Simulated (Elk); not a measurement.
**TeAs in Elk: convergence with gmaxvr**

TeAs:

```xyz
2
Lattice="0.0000 2.9677 2.9677 2.9677 0.0000 2.9677 2.9677 2.9677 0.0000" Properties=species:S:1:pos:R:3 pbc="T T T"
Te    3.0279    2.9547    2.9566
As   -0.0134   -0.0134   -0.0088
```

The cell comes from a database or a generator and needn't be the stable form of this composition.

The cell isn't the ideal one: atoms moved at random, drawn with an rms of 0.05 Å.

* Program: Elk 11.2.3 (patched build)
* Task: convergence study
* Functional: PBE
* Potentials or basis: APW+lo
* rgkmax: 8
* k mesh: 6 × 6 × 6
* Occupations: fermi-dirac, width 0.05 eV
* Spin: no spin polarisation

These are the settings of the first run; the series varies gmaxvr, with any setting tied to it.

Hardware: 2 threads of Arm Neoverse V2 (shared host).

| gmaxvr | energy less the tightest run, at zero smearing (meV/atom) | SCF cycles | CPU time (s) | peak memory (GiB) |
| --- | --- | --- | --- | --- |
| 8 | 0.00 | 16 | 250 | 0.13 |
| 10 | 0.00 | 17 | 270 | 0.13 |
| 12 | 0.00 | 17 | 270 | 0.15 |
| 14 | 0.00 | 17 | 270 | 0.16 |
| 16 | 0.00 | 17 | 270 | 0.18 |
| 20 | 0.00 | 17 | 270 | 0.25 |
| 24 | 0.00 | 17 | 270 | 0.35 |

Against the tightest run, the energy stays within 1 meV/atom from 8 on. The tightest run that finished is the yardstick and may itself not be fully converged.

Caveat, for the tightest run too: some core charge leaks from the spheres. Spin-orbit coupling is left out, which matters for the levels of Te.
